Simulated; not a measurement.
# Ge5I3: what a guessed cell relaxes into, part 4 of 4

Where does this trial cell of Ge5I3 go when cell and atoms are let free?

DFT PBE, scalar-relativistic, plane waves, PAW. The steps go on from the part before.

**5. Changed: structure, mixing.algorithm broyden, mixing.beta 0.9, spin_polarized true**

The input, input.yaml:

```yaml
crystal:
  lattice:
    - [3.8923057855, -5.2160485029, 0.0]
    - [3.8923057855, 5.2160485029, 0.0]
    - [0.0, 0.0, 5.2508642079]
  atoms:
    - { symbol: Ge, position: [0.5, 0.5, 0.0], spin: 0.2 }
    - { symbol: Ge, position: [0.5, 0.0, 0.0], spin: 0.2 }
    - { symbol: Ge, position: [0.0, 0.5, 0.0], spin: 0.2 }
    - { symbol: Ge, position: [0.3287766233, 0.3287766233, 0.5], spin: 0.2 }
    - { symbol: Ge, position: [0.6712233767, 0.6712233767, 0.5], spin: 0.2 }
    - { symbol: I, position: [0.0, 0.0, 0.0], spin: 0.2 }
    - { symbol: I, position: [0.2393960101, 0.7606039899, 0.5], spin: 0.2 }
    - { symbol: I, position: [0.7606039899, 0.2393960101, 0.5], spin: 0.2 }
basis:
  ecutwfc: 420
kpoints:
  mp_grid: { grid: [6, 6, 8] }
hamiltonian:
  xc: pbe
scf:
  occupations: { method: gaussian, width: 0.1 }
  mixing: { algorithm: broyden, beta: 0.9 }
output:
  forces: true
  eigenvalues: true
  stress: true
magnetization:
  spin_polarized: true
```

Launch:

```
$ dft run input.yaml --threads 1 --pin off --max-ram 2560MiB --backend cpu --events-out ev --progress --plain --runs-dir out
```

The program printed, shortened:

```text
Warning: RAYON_NUM_THREADS=1 ignored (pool sized by the plan → 1); use --threads N
[...]
Pseudopotentials: kind: paw
Pseudopotential: Ge, paw, valence charge 14, recommended cutoff 420 eV (normal), Ge.paw
Pseudopotential: I, paw, valence charge 17, recommended cutoff 420 eV (normal), I.paw
Functional definition: PBE
[...]
Crystal: 8 atoms, lattice volume = 213.211 Å³
Basis set: ecut = 420 eV, 4145 PW (Γ), exchange–correlation on 90×90×72 points (8 copies of the dense FFT grid, shifted against one another)
[...]
WARN: the starting moments were not kept: the SCF closed with an absolute magnetisation of 5.9e-6 μB, where they sum to 1.6 μB in size (8 sites). That is at most 0.1 of that sum. Measured as dr2_m measures the in/out step, that magnetisation stands 1.1e-12 eV from none, at or under the [...]
  atom   2  Ge     0.00000000     0.00000000     0.00000000
  atom   3  Ge     0.00000000    -0.00000000     0.00000000
  atom   4  Ge     0.00016256    -0.00000000     0.00000000
  atom   5  Ge    -0.00016256     0.00000000    -0.00000000
  atom   6  I     -0.00000000     0.00000000     0.00000000
  atom   7  I      0.00000000     0.00074576    -0.00000000
  atom   8  I      0.00000000    -0.00074576     0.00000000
[...]
--- Stress (GPa, compression-positive) ---
        0.021234      -0.000000       0.000000
       -0.000000       0.003782      -0.000000
        0.000000      -0.000000       0.014477
  P = ⅓ Tr σ = 0.0132 GPa (0.132 kbar)
--- Band table (eV; the first three rows and the last of 130) ---
[...]
```

Run time: 6.3 min. Hardware: 1 thread of Arm Neoverse N1, shared host; peak memory 1.4 GiB.

| run | ending | energy change | pressure (GPa) | gap (eV) | force (eV/Å) | cycles | time |
| --- | --- | --- | --- | --- | --- | --- | --- |
| step 4 | converged | 0 | 0.0 | 0.00 | 0.00 | - | 18 min |
| variant | converged | 0.0 meV/atom | 0.0 | 0.00 | 0.00 | 13 | 6.3 min |

With the changed structure, mixing and spin polarisation the energy stays within 0.5 meV/atom: no moment survives, so both runs end on the same non-magnetic state.

**6. Results**

This closing draws on all 4 parts. Changes of volume or cell count from the first structure of part 1.

| quantity | value |
| --- | --- |
| symmetry at the end (tolerance 0.05 Å) | space group Cmmm (No. 65) |
| conventional cell | a = 7.785 Å, b = 10.432 Å, c = 5.251 Å, α = 90.00°, β = 90.00°, γ = 90.00° |
| volume | 26.65 Å³/atom |
| energy over the elements | +0.38 eV/atom |
| gap on the mesh | none (metal) |

**Reading.** The space group Cmmm (No. 65) is kept, and the volume per atom shrinks by 13.8 % from the first guess. The formation energy is positive, so the separate elements lie lower. No finished test with a distortion of lower symmetry is shown, so the end may be a saddle point. The runs treat I without spin-orbit coupling. Spin polarisation is off in the runs that give these values; a magnetic solution could lie lower.
